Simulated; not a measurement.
**Tl2Pt: element swaps in one structure**

What happens to the structure of Tl2Pt under Tl → B; Tl → Li? Each swap replaces an element on all its sites; cell and atoms are relaxed again.

Computed with an electronic-structure code (DFT PBEsol, scalar-relativistic, plane waves, PAW, unless a step's input says otherwise).

1 further run of the same task is left out (set aside as unsound or not needed). Runs told in other sessions of the task aren't counted.

## (1) The system as given

Symmetry: I4/mcm, No. 140, tetragonal system. Conventional cell: a = 6.864 Å, b = 6.864 Å, c = 5.557 Å, α = 90.00°, β = 90.00°, γ = 90.00°. Tl (site symmetry m2m) has 4 Pt at 2.93 Å and 3 Tl at 3.11 to 3.28 Å in its first shell of neighbours. Pt (site symmetry 422) has 2 Pt at 2.78 Å and 8 Tl at 2.93 Å in its first shell of neighbours.

Coordinates:

```cif
data_structure
_symmetry_space_group_name_H-M 'I4/mcm'
_symmetry_Int_Tables_number 140
_cell_length_a 6.8638
_cell_length_b 6.8638
_cell_length_c 5.5571
_cell_angle_alpha 90.000
_cell_angle_beta 90.000
_cell_angle_gamma 90.000
_cell_volume 261.81
loop_
_atom_site_label
_atom_site_type_symbol
_atom_site_symmetry_multiplicity
_atom_site_Wyckoff_symbol
_atom_site_fract_x
_atom_site_fract_y
_atom_site_fract_z
_atom_site_occupancy
Tl1 Tl 8 h 0.16021 0.66021 0.00000 1
Pt1 Pt 4 a 0.00000 0.00000 0.25000 1
```

This cell was relaxed beforehand with the same method: volume 21.82 Å³/atom, gap on the mesh none (metal).

## (2) The substitution Tl → B

B2Pt starts from the relaxed positions of Tl2Pt, with all lengths scaled by 0.800, a guess from tabulated radii.

## (3) Quick check of gap, pressure and forces (B2Pt)

Input file input.yaml:

```yaml
crystal:
  lattice:
    - [-2.7452264187, 2.7452264187, 2.2225769425]
    - [2.7452264187, -2.7452264187, 2.2225769425]
    - [2.7452264187, 2.7452264187, -2.2225769425]
  atoms:
    - { symbol: B, position: [0.1602136108, 0.6602136108, 0.8204272216] }
    - { symbol: B, position: [0.6602136108, 0.8397863892, 0.5] }
    - { symbol: B, position: [0.8397863892, 0.3397863892, 0.1795727784] }
    - { symbol: B, position: [0.3397863892, 0.1602136108, 0.5] }
    - { symbol: Pt, position: [0.75, 0.75, 0.0] }
    - { symbol: Pt, position: [0.25, 0.25, 0.0] }
basis:
  ecutwfc: 420
kpoints:
  mp_grid: { grid: [6, 6, 6] }
hamiltonian:
  xc: pbesol
scf:
  occupations: { method: gaussian, width: 0.1 }
output:
  forces: true
  stress: true
  eigenvalues: true
```

Launch:

```bash
$ dft run input.yaml --threads 1 --pin off --max-ram 2560MiB --backend cpu --events-out ev --progress --plain --runs-dir out
```

What it wrote, shortened:

```text
[...]
SCF converged after 6 iterations
Free energy (F): -25368.875022 eV
[...]
E sigma→0 (E₀):  -25368.865183 eV
Entropy (-TS):   -0.019678 eV (-3.280 meV/atom)
Fermi energy:    15.004781 eV
[...]
--- Forces (eV/Å), atoms counted from 1 ---
  atom   1  B     -0.73078729    -0.73078729     0.00000000
  atom   2  B      0.73078729    -0.73078729     0.00000000
  atom   3  B      0.73078729     0.73078729     0.00000000
  atom   4  B     -0.73078729     0.73078729     0.00000000
  atom   5  Pt     0.00000000     0.00000000     0.00000000
  atom   6  Pt    -0.00000000     0.00000000     0.00000000
[...]
--- Stress (GPa, compression-positive) ---
      -29.005246       0.000000      -0.000000
        0.000000     -29.005246      -0.000000
        0.000000       0.000000     100.705169
  P = ⅓ Tr σ = 14.2316 GPa (142.316 kbar)
--- Band table (eV; the first three rows and the last of 30) ---
[...]
```

Run time: 3.4 s. Hardware: 1 thread of Arm Neoverse V1, shared host; peak memory 0.34 GiB.

The probe gives pressure 14.2 GPa, largest force 1.03 eV/Å, gap on this mesh none (metal). With stress or forces this large, a rough relaxation on a coarse mesh goes ahead of the careful one.

## (4) Coarse relaxation (B2Pt)

input.yaml: that of step 3 with these lines changed.

```diff
@@ -24 +24,6 @@
   eigenvalues: true
+relax:
+  adjacent_minimum: "off"
+  f_tol: 0.05
+  max_steps: 60
+  cell: { stress_tol: 0.5 }
```

Launch:

```bash
$ dft run input.yaml --threads 1 --pin off --max-ram 2560MiB --backend cpu --events-out ev --progress --plain --runs-dir out
```

What it wrote:

```text
Warning: RAYON_NUM_THREADS=1 ignored (pool sized by the plan → 1); use --threads N
Engine: dft, aarch64-unknown-linux-gnu
Pseudopotentials: kind: paw
Pseudopotential: B, paw, valence charge 3, recommended cutoff 420 eV (normal), B.paw
Pseudopotential: Pt, paw, valence charge 18, recommended cutoff 420 eV (normal), Pt.paw
Functional definition: PBEsol
  exchange = pbesol_x
  correlation = pbesol_c
Crystal: 6 atoms, lattice volume = 67.000 Å³
Basis set: ecut = 420 eV, 1319 PW (Γ), exchange–correlation on 60×60×60 points (8 copies of the dense FFT grid, shifted against one another)
Bands: 30, of which v1, the nominal top of the filled ones, is band 24 counted from 1 (23 counted from 0)
Symmetry: 16 space group operations
Space group: I4/mcm (ITA 140), of the structure as read, at distance tolerance 4.1e-5 Å
k-points: 30 of 216
Non-local potential: B, projectors of the file, l = 0: 2, l = 1: 2, l = 2: 1
Non-local potential: Pt, projectors of the file, l = 0: 3, l = 1: 2, l = 2: 2, l = 3: 1
PAW form: soft (Blöchl's): semilocal exchange-correlation on the pseudo side does not see the compensation charge
PAW frozen core: B, regenerated for the run's functional, and the local potential with it (the file was generated under x = pbe(κ = 0.804, μ = 0.2195149727645171), c = pbe(β = 0.06672455060314922))
PAW frozen core: Pt, regenerated for the run's functional, and the local potential with it (the file was generated under x = pbe(κ = 0.804, μ = 0.2195149727645171), c = pbe(β = 0.06672455060314922))
PAW one-centre angular grid: B, 110 points (default); XC on 64 Gauss nodes
PAW one-centre angular grid: Pt, 590 points (default); XC on 64 Gauss nodes
Initial density: superposition of atomic densities (neutral atoms: chi_scale 0, normalization atom), corrected by the library's trained network
Initial wavefunctions: pseudopotential atomic-orbital guess
Functional: x = pbesol(κ = 0.804, μ = 0.12345679012345678), c = pbesol(β = 0.046)
SCF iter   1: F=—  HF=-25368.876701 eV  |F-HF|=—  |Δ(HF+E_count)|=         —  Δρ=7.64e-3  dr2=1.51e-2  ethr=1.77e-3  ⟨swp⟩=5.1  Hψ=3581  notcnv=0  defer=1
preconditioner: auto → Kerker (q_TF=auto, 2.581 Å⁻¹)  [metal: Δε(μ)=0.036 eV  Ē_g=8.222 eV  σ=0.100 eV  W_gap=0.20  n_scr=16 (ndim 8)  ℏωp=25.7 eV  f_vac=0.000  D(μ)=3.84/eV (n_scr^D=34)]
SCF iter   2: F=—  HF=-25368.875638 eV  |F-HF|=—  |Δ(HF+E_count)|=   1.06e-3  Δρ=4.21e-3  dr2=4.82e-3  ethr=3.15e-5  ⟨swp⟩=1.9  Hψ=1212  notcnv=0  defer=1
SCF iter   3: F=—  HF=-25368.875097 eV  |F-HF|=—  |Δ(HF+E_count)|=   5.40e-4  Δρ=7.88e-4  dr2=3.65e-4  ethr=1.00e-5  ⟨swp⟩=2.6  Hψ=1310  notcnv=0  defer=1
SCF iter   4: F=—  HF=-25368.875029 eV  |F-HF|=—  |Δ(HF+E_count)|=   6.86e-5  Δρ=2.16e-4  dr2=3.51e-5  ethr=7.61e-7  ⟨swp⟩=2.1  Hψ=1234  notcnv=0  defer=1
SCF iter   5: F=—  HF=-25368.875022 eV  |F-HF|=—  |Δ(HF+E_count)|=   6.92e-6  Δρ=4.78e-5  dr2=9.17e-7  ethr=7.30e-8  ⟨swp⟩=2.7  Hψ=1343  notcnv=0  defer=1
SCF iter   6: F=-25368.875022 eV  HF=-25368.875022 eV  |F-HF|=3.27e-8  |Δ(HF+E_count)|=   5.63e-8  Δρ=1.07e-5  dr2=8.50e-8  ethr=2.08e-10  ⟨swp⟩=7.5  Hψ=3823  notcnv=0
SCF 1 converged in 6 iterations: F = -25368.875022 eV  dr2 = 8.50e-8
relax step   1: F+E_penalty+E_count = -25368.87502181 eV  Δ(F+E_penalty+E_count) = +0.000e0 eV  max|allowed force component| = 7.308e-1 eV/Å  Δτ_max = 0.0000 Å  P = +14.232 GPa  Ω = 67.000 Å³  (6 SCF iters, dr2 threshold 1.00e-7 eV, accepted)
Crystal: 6 atoms, lattice volume = 67.849 Å³
Basis set: ecut = 420 eV, 1327 PW (Γ), exchange–correlation on 60×60×60 points (8 copies of the dense FFT grid, shifted against one another)
Initial density: handed on by an earlier stage of this run
Initial wavefunctions: those handed on with the density
iter 1 solved again at ethr=2.88e-4 eV; its pass at ethr=3.10e-3 eV (dr2=1.38e-1 eV) is discarded
SCF iter   1: F=—  HF=-25370.954403 eV  |F-HF|=—  |Δ(HF+E_count)|=         —  Δρ=1.22e-2  dr2=1.39e-1  ethr=2.88e-4  ⟨swp⟩=1.1  Hψ=4849  notcnv=0
preconditioner: auto → Kerker (q_TF=auto, 2.575 Å⁻¹)  [metal: Δε(μ)=0.100 eV  Ē_g=8.071 eV  σ=0.100 eV  W_gap=0.42  n_scr=16 (ndim 8)  ℏωp=25.5 eV  f_vac=0.000  D(μ)=3.04/eV (n_scr^D=18)]
SCF iter   2: F=—  HF=-25370.931525 eV  |F-HF|=—  |Δ(HF+E_count)|=   2.29e-2  Δρ=4.82e-3  dr2=1.45e-2  ethr=2.88e-4  ⟨swp⟩=2.4  Hψ=1253  notcnv=0
SCF iter   3: F=—  HF=-25370.927803 eV  |F-HF|=—  |Δ(HF+E_count)|=   3.72e-3  Δρ=1.86e-3  dr2=3.09e-3  ethr=3.03e-5  ⟨swp⟩=1.0  Hψ=900  notcnv=0
SCF iter   4: F=—  HF=-25370.926729 eV  |F-HF|=—  |Δ(HF+E_count)|=   1.07e-3  Δρ=3.82e-4  dr2=9.96e-5  ethr=6.43e-6  ⟨swp⟩=2.3  Hψ=1285  notcnv=0
SCF iter   5: F=—  HF=-25370.926691 eV  |F-HF|=—  |Δ(HF+E_count)|=   3.77e-5  Δρ=7.19e-5  dr2=2.62e-6  ethr=2.07e-7  ⟨swp⟩=2.1  Hψ=1307  notcnv=0
SCF iter   6: F=-25370.926691 eV  HF=-25370.926691 eV  |F-HF|=3.12e-8  |Δ(HF+E_count)|=   5.56e-8  Δρ=1.78e-5  dr2=1.83e-7  ethr=1.25e-9  ⟨swp⟩=5.3  Hψ=3708  notcnv=0
SCF 2 converged in 6 iterations: F = -25370.926691 eV  dr2 = 1.83e-7
relax step   2: F+E_penalty+E_count = -25370.92669104 eV  Δ(F+E_penalty+E_count) = -2.052e0 eV  max|allowed force component| = 9.186e-1 eV/Å  Δτ_max = 0.0223 Å  P = -1.858 GPa  Ω = 67.849 Å³  energy of the carried Pulay correction = -6.997e-4 eV  (6 SCF iters, dr2 threshold 6.00e-7 eV, accepted)
Crystal: 6 atoms, lattice volume = 63.689 Å³
Basis set: ecut = 420 eV, 1241 PW (Γ), exchange–correlation on 60×60×60 points (8 copies of the dense FFT grid, shifted against one another)
iter 1 solved again at ethr=2.80e-3 eV; its pass at ethr=3.10e-3 eV (dr2=1.34e0 eV) is discarded
SCF iter   1: F=—  HF=-25373.734745 eV  |F-HF|=—  |Δ(HF+E_count)|=         —  Δρ=3.49e-2  dr2=1.35e0  ethr=2.80e-3  ⟨swp⟩=1.0  Hψ=5086  notcnv=0
preconditioner: auto → Kerker (q_TF=auto, 2.603 Å⁻¹)  [metal: Δε(μ)=0.062 eV  Ē_g=8.265 eV  σ=0.100 eV  W_gap=0.34  n_scr=18 (ndim 8)  ℏωp=26.3 eV  f_vac=0.000  D(μ)=1.11/eV (n_scr^D=4)]
SCF iter   2: F=—  HF=-25373.549035 eV  |F-HF|=—  |Δ(HF+E_count)|=   1.86e-1  Δρ=1.86e-2  dr2=4.15e-1  ethr=2.80e-3  ⟨swp⟩=1.2  Hψ=909  notcnv=0
SCF iter   3: F=—  HF=-25373.454312 eV  |F-HF|=—  |Δ(HF+E_count)|=   9.47e-2  Δρ=2.65e-3  dr2=7.14e-3  ethr=8.64e-4  ⟨swp⟩=2.1  Hψ=1334  notcnv=0  defer=27
SCF iter   4: F=—  HF=-25373.451805 eV  |F-HF|=—  |Δ(HF+E_count)|=   2.51e-3  Δρ=7.07e-4  dr2=5.48e-4  ethr=1.49e-5  ⟨swp⟩=2.2  Hψ=1416  notcnv=0  defer=27
SCF iter   5: F=—  HF=-25373.451669 eV  |F-HF|=—  |Δ(HF+E_count)|=   1.36e-4  Δρ=1.78e-4  dr2=1.78e-5  ethr=1.14e-6  ⟨swp⟩=2.1  Hψ=1246  notcnv=0  defer=27
SCF iter   6: F=-25373.451666 eV  HF=-25373.451666 eV  |F-HF|=7.11e-8  |Δ(HF+E_count)|=   3.16e-6  Δρ=2.93e-5  dr2=4.50e-7  ethr=1.25e-9  ⟨swp⟩=6.8  Hψ=4243  notcnv=0
the search or the solves at the SCF's close seem to have found levels that the self-consistency loop had missed (the run counts 1). By its estimate they hold under 1e-12 electrons; where the run keeps them, the occupations were computed again with them
SCF 3 converged in 6 iterations: F = -25373.451666 eV  dr2 = 4.50e-7
relax step   3: F+E_penalty+E_count = -25373.45166585 eV  Δ(F+E_penalty+E_count) = -2.525e0 eV  max|allowed force component| = 1.439e0 eV/Å  Δτ_max = 0.1229 Å  P = -3.680 GPa  Ω = 63.689 Å³  energy of the carried Pulay correction = +2.815e-3 eV  (6 SCF iters, dr2 threshold 6.00e-7 eV, accepted)
[... 10 lines left out ...]
relax step   4: F+E_penalty+E_count = -25375.22617759 eV  Δ(F+E_penalty+E_count) = -1.775e0 eV  max|allowed force component| = 6.190e-1 eV/Å  Δτ_max = 0.1857 Å  P = +8.452 GPa  Ω = 59.072 Å³  energy of the carried Pulay correction = +6.988e-3 eV  (6 SCF iters, dr2 threshold 6.00e-7 eV, accepted)
[... 10 lines left out ...]
relax step   5: F+E_penalty+E_count = -25375.52263825 eV  Δ(F+E_penalty+E_count) = -2.965e-1 eV  max|allowed force component| = 2.957e-2 eV/Å  Δτ_max = 0.0337 Å  P = +0.547 GPa  Ω = 59.887 Å³  energy of the carried Pulay correction = +6.229e-3 eV  (6 SCF iters, dr2 threshold 6.00e-7 eV, accepted)
[... 10 lines left out ...]
relax step   6: F+E_penalty+E_count = -25375.53142800 eV  Δ(F+E_penalty+E_count) = -8.790e-3 eV  max|allowed force component| = 1.050e-1 eV/Å  Δτ_max = 0.0001 Å  P = +0.529 GPa  Ω = 59.795 Å³  energy of the carried Pulay correction = +6.314e-3 eV  (5 SCF iters, dr2 threshold 6.00e-7 eV, accepted)
[... 10 lines left out ...]
relax step   7: F+E_penalty+E_count = -25375.53286138 eV  Δ(F+E_penalty+E_count) = -1.433e-3 eV  max|allowed force component| = 1.206e-3 eV/Å  Δτ_max = 0.0050 Å  P = +0.006 GPa  Ω = 59.860 Å³  energy of the carried Pulay correction = +6.254e-3 eV  (5 SCF iters, dr2 threshold 6.00e-7 eV, accepted)
[... 9 lines left out ...]
relax step   8: F+E_penalty+E_count = -25375.56094585 eV  Δ(F+E_penalty+E_count) = -2.808e-2 eV  max|allowed force component| = 2.580e-3 eV/Å  Δτ_max = 0.0000 Å  P = +0.614 GPa  Ω = 59.860 Å³  stress off target by 2.02e0 GPa  SCF on the basis re-selected at this cell (its energy is not comparable with the rows above)  (5 SCF iters)
[... 9 lines left out ...]
relax step   9: F+E_penalty+E_count = -25375.56317131 eV  Δ(F+E_penalty+E_count) = -2.225e-3 eV  max|allowed force component| = 7.965e-3 eV/Å  Δτ_max = 0.0014 Å  P = -0.009 GPa  Ω = 59.969 Å³  energy of the carried Pulay correction = -1.099e-4 eV  (4 SCF iters, dr2 threshold 6.00e-7 eV, accepted)
iter 1 solved again at ethr=3.01e-8 eV; its pass at ethr=3.10e-3 eV (dr2=1.44e-5 eV) is discarded
SCF iter   1: F=—  HF=-25375.563314 eV  |F-HF|=—  |Δ(HF+E_count)|=         —  Δρ=2.64e-5  dr2=2.36e-7  ethr=3.01e-8  ⟨swp⟩=3.5  Hψ=6032  notcnv=0
preconditioner: auto → Kerker (q_TF=auto, 2.629 Å⁻¹)  [metal: Δε(μ)=0.057 eV  Ē_g=8.487 eV  σ=0.100 eV  W_gap=0.30  n_scr=14 (ndim 8)  ℏωp=27.1 eV  f_vac=0.000  D(μ)=2.25/eV (n_scr^D=14)]
SCF iter   2: F=—  HF=-25375.563308 eV  |F-HF|=—  |Δ(HF+E_count)|=   6.28e-6  Δρ=1.57e-5  dr2=9.93e-8  ethr=4.92e-10  ⟨swp⟩=1.9  Hψ=1058  notcnv=0
SCF iter   3: F=-25375.563308 eV  HF=-25375.563308 eV  |F-HF|=5.53e-10  |Δ(HF+E_count)|=   1.38e-8  Δρ=1.97e-6  dr2=1.66e-9  ethr=1.25e-11  ⟨swp⟩=3.3  Hψ=3677  notcnv=0
SCF 10 converged in 3 iterations: F = -25375.563308 eV  dr2 = 1.66e-9
relax step  10: F+E_penalty+E_count = -25375.56330752 eV  Δ(F+E_penalty+E_count) = -1.362e-4 eV  max|allowed force component| = 7.942e-3 eV/Å  Δτ_max = 0.0000 Å  P = -0.008 GPa  Ω = 59.969 Å³  stress off target by 1.83e-1 GPa  SCF on the basis re-selected at this cell (its energy is not comparable with the rows above)  (3 SCF iters)
basis re-selected at this cell: Δ(F+E_penalty+E_count) = -1.362e-4 eV, ΔP = +0.000 GPa vs the last step (what re-selecting the basis moved, of the pressure what is left beyond the Pulay correction that the steps carried, after the strain that the cell walked since its last selection, with what the two solves' SCF thresholds leave and, on support functions, any second-order correction that the steps lacked; it is no measure of the basis error at this ecutwfc). This SCF's stress stands 1.83e-1 GPa from its target on what of the cell is left free (relax.cell.stress_tol is 5.00e-1 GPa) and its largest allowed force component is 7.94e-3 eV/Å (relax.f_tol is 5.00e-2 eV/Å): within both
SCF converged after 3 iterations
Free energy (F): -25375.563308 eV
Harris-Foulkes:  -25375.563308 eV  (|F-HF|=5.53e-10)
Internal energy: -25375.552053 eV  (E = F + TS)
E sigma→0 (E₀):  -25375.557680 eV
Entropy (-TS):   -0.011254 eV (-1.876 meV/atom)
Fermi energy:    16.817027 eV
--- Per-component energies (eV) ---
  E_band       = -409.125741
  E_kinetic    = 1459.240355
  E_local      = -4145.696930  (includes V_loc(G=0)·N_el)
  E_nonlocal   = 451.265229
  E_hartree    = 1587.293803
  E_xc         = -647.866056
  E_vxc        = -756.384064  (∫ρ·V_xc dr)
  E_paw        = -18933.394191  (= ΣΔE_a)
  E_vpaw       = -592.138664  (= ΣTr[D̂ρ^β])
  E_aug_tail   = 0.000383  (compensation charges beyond the density's cutoff)
  E_ewald      = -5147.027452
  E_core_change = 0.632806  (= ΣΔE_core)
  E_smearing   = -0.011254  (= −TS)
  E_closure    = -0.000000  (closes the sum)
  Σ components = -25375.563308   (vs F -25375.563308, Δ=0.00e0)
--- Forces (eV/Å), atoms counted from 1 ---
  atom   1  B      0.00794178     0.00794178     0.00000000
  atom   2  B     -0.00794178     0.00794178     0.00000000
  atom   3  B     -0.00794178    -0.00794178     0.00000000
  atom   4  B      0.00794178    -0.00794178     0.00000000
  atom   5  Pt    -0.00000000     0.00000000     0.00000000
  atom   6  Pt     0.00000000     0.00000000     0.00000000
  max |Σ_I F_I| component: 4.16e-17 eV/Å
--- Stress (GPa, compression-positive) ---
       -0.104284       0.000000       0.000000
        0.000000      -0.104284       0.000000
        0.000000       0.000000       0.183404
  P = ⅓ Tr σ = -0.0084 GPa (-0.084 kbar)
--- Band table (eV; the first three rows and the last of 30) ---
  k-point 0: bands = ["-82.9118", "-82.8893", "-37.4587", "-37.0527", "-37.0210", "-37.0210", "-37.0031", "-37.0031", "3.3044", "7.9544", "7.9544", "9.5864", "9.6195", "10.1842", "11.0671", "12.4500", "13.9356", "13.9356", "14.2316", "15.0579", "15.1823", "15.2293", "15.3287", "15.3287", "16.5740", "16.5740", "19.1649", "19.5416", "20.5086", "20.5086"]
  k-point 1: bands = ["-82.9116", "-82.8894", "-37.4595", "-37.0522", "-37.0281", "-37.0205", "-37.0037", "-36.9966", "3.6666", "7.6125", "8.2775", "9.2864", "9.7674", "10.4509", "11.7441", "12.0103", "12.9422", "13.5536", "13.6473", "14.0379", "14.1886", "14.7034", "15.5280", "16.0674", "16.7158", "17.9025", "19.7511", "20.4017", "20.6955", "21.2749"]
  k-point 2: bands = ["-82.9114", "-82.8897", "-37.4609", "-37.0513", "-37.0422", "-37.0195", "-37.0049", "-36.9836", "4.6921", "7.1295", "8.0535", "9.1997", "10.0511", "11.2180", "11.3964", "11.3985", "12.5161", "13.0449", "13.1720", "13.1726", "13.9001", "14.0813", "14.6181", "16.4339", "17.3765", "18.6105", "20.1377", "20.9854", "21.4879", "22.2471"]
  k-point 29: bands = ["-82.9107", "-82.8903", "-37.4646", "-37.0489", "-37.0468", "-37.0468", "-36.9792", "-36.9792", "6.9236", "7.8617", "8.1569", "8.4132", "9.9007", "9.9007", "10.1504", "10.1504", "11.4412", "13.2697", "13.2697", "13.5097", "13.7278", "14.0414", "14.5706", "16.4658", "17.2246", "18.1833", "21.6064", "21.7770", "21.7770", "22.1986"]
--- Relaxed structure (8 steps of the walk, 8 accepted, 2 SCFs on fresh bases) ---
  F+E_penalty+E_count = -25375.56330752 eV   max|allowed force component| = 7.942e-3 eV/Å   (the final SCF, on the basis selected at the relaxed cell)
  cell:  # Å, volume = 59.9687 Å³
    - [-2.376490168607734, 2.376490168607734, 2.654562231494222]
    - [2.376490168607734, -2.376490168607734, 2.654562231494222]
    - [2.376490168607734, 2.376490168607734, -2.654562231494222]
  atoms:
    - { symbol: B, position: [0.12274356485966678, 0.6227435648596666, 0.7454871297193335] }
    - { symbol: B, position: [0.6227435648596666, 0.8772564351403332, 0.5] }
    - { symbol: B, position: [0.8772564351403331, 0.37725643514033325, 0.25451287028066644] }
    - { symbol: B, position: [0.3772564351403332, 0.12274356485966677, 0.49999999999999994] }
    - { symbol: Pt, position: [0.7499999999999999, 0.7499999999999999, -8.520026966637158e-19] }
    - { symbol: Pt, position: [0.24999999999999997, 0.24999999999999997, -8.520026966637158e-19] }
```

Wall time 36 s (1 thread of Arm Neoverse V1, shared host); peak memory 0.35 GiB.

The steps of the relaxation:

```csv
step,E - E(step 1) (eV/cell),largest force component (eV/Å),pressure (GPa),volume (Å³)
1,0.0000,0.7308,14.23,67.00
2,-2.0517,0.9186,-1.86,67.85
3,-4.5766,1.4387,-3.68,63.69
4,-6.3512,0.6190,8.45,59.07
5,-6.6476,0.0296,0.55,59.89
6,-6.6564,0.1050,0.53,59.80
7,-6.6578,0.0012,0.01,59.86
8,-6.6859,0.0026,0.61,59.86
9,-6.6881,0.0080,-0.01,59.97
10,-6.6883,0.0079,-0.01,59.97
```

Step 1 is the start. Steps 8, 10 each repeat the geometry before them on a plane-wave basis chosen anew, so the energy can jump there without any move.

Lengths and angles in the start's conventional setting:

|  | before | after | change |
| --- | --- | --- | --- |
| a (Å) | 5.490 | 4.753 | -13.4 % |
| b (Å) | 5.490 | 4.753 | -13.4 % |
| c (Å) | 4.445 | 5.309 | +19.4 % |
| volume (Å³/atom) | 11.17 | 9.99 | -10.5 % |
| shortest distance (Å) | 2.223 | 1.650 | -25.8 % |
| space group (0.01 Å) | I4/mcm | I4/mcm | same |

The run keeps the 16 symmetry operations of the start, so it could not have lowered the symmetry.

[end of part 1 of 3]
